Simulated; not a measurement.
A calculation with the program of Be2Ag (native input, structure typed inline):

Contents of input.yaml:

```yaml
crystal:
  lattice:
    - [0.0, 3.1435, 3.1435]
    - [3.1435, 0.0, 3.1435]
    - [3.1435, 3.1435, 0.0]
  atoms:
    - { symbol: Ag, position: [0.75, 0.75, 0.75] }
    - { symbol: Ag, position: [0.5, 0.5, 0.5] }
    - { symbol: Be, position: [0.125, 0.625, 0.125] }
    - { symbol: Be, position: [0.125, 0.125, 0.625] }
    - { symbol: Be, position: [0.625, 0.125, 0.125] }
    - { symbol: Be, position: [0.125, 0.125, 0.125] }
hamiltonian:
  xc: r2scan
  pseudopotentials: { kind: paw_fr }
  dispersion: rvv10
magnetization:
  noncollinear: true
  spin_orbit: true
kpoints:
  mp_grid: { grid: [7, 7, 7] }
scf:
  occupations: { method: cold, width: 0.1 }
output:
  forces: true
  stress: true
  eigenvalues: true
```

Potentials or basis: built-in PAW.

Command:

```console
$ dft run input.yaml --threads 2 --pin off --max-ram 5120MiB --backend cpu --events-out ev --progress --plain --runs-dir out
```

**Question.** Write the same calculation in another form: ASE script, structure from a POSCAR.

**Answer.** As run:

Contents of run.py:

```python
import json

import ase.io
import numpy as np

import dft as az

atoms = ase.io.read("POSCAR", format="vasp")

calculation = (
    az.Crystal.from_ase(atoms)
    .calculation()
    .kpoints(7, 7, 7)
    .functional("r2scan", dispersion="rvv10")
    .pseudopotentials(kind="paw_fr")
    .spin("noncollinear", soc=True)
    .occupations(method="cold", width=0.1)
    .forces()
    .stress()
    .band_table(publish=True)
)
outcome = calculation.run(threads=2, events_out="events.jsonl")

report = outcome.report
for line in open("events.jsonl"):
    event = json.loads(line)
    if event["event"] == "scf_iter":
        d = event["data"]
        print(f"SCF {d['iter']:3d}  HF = {d['harris_foulkes_ev']:.6f} eV  dr2 = {d['dr2_ev']:.2e} eV")
    elif event["event"] in ("relax_step", "md_step"):
        d = event["data"]
        print(f"{event['event']} {d['step']:3d}  E = {d['lagrangian_ev']:.6f} eV")
np.set_printoptions(precision=5, suppress=True, linewidth=110)
print("converged:", report["converged"], "after", report["n_iterations"], "iterations")
print(f"free energy {report['free_energy_ev']:.6f} eV, Fermi level {report['fermi_energy_ev']:.4f} eV")
for key in ("band_edges_ev", "magnetization_mub", "site_moments_mub", "site_moments_nc_mub", "forces_ev_ang",
                "stress_gpa"):
    if report.get(key) is not None:
        print(key, np.array(report[key]), sep="\n")
```

The input POSCAR:

```
Be2Ag
1.0
    0.0000000000      3.1435000000      3.1435000000
    3.1435000000      0.0000000000      3.1435000000
    3.1435000000      3.1435000000      0.0000000000
Ag Be
2 4
Direct
    0.7500000000      0.7500000000      0.7500000000
    0.5000000000      0.5000000000      0.5000000000
    0.1250000000      0.6250000000      0.1250000000
    0.1250000000      0.1250000000      0.6250000000
    0.6250000000      0.1250000000      0.1250000000
    0.1250000000      0.1250000000      0.1250000000
```

Potentials or basis: built-in PAW.

Command:

```bash
$ python run.py
```

Both were run:

|  | native input, structure typed inline | ASE script, structure from a POSCAR |
| --- | --- | --- |
| Pressure | 5.2 GPa | 5.2 GPa |
| Band gap on the k mesh | none (metal or under the smearing width) | none (metal or under the smearing width) |

Keys that steer only the numerical path or the files written may differ.

Run times: of two timed runs behind this (inputs of 6 atoms), the shorter took 31 s of wall time and the longer 32 s, on 2 threads of Arm Neoverse V1. The hosts were shared with other jobs. The program was a development build.
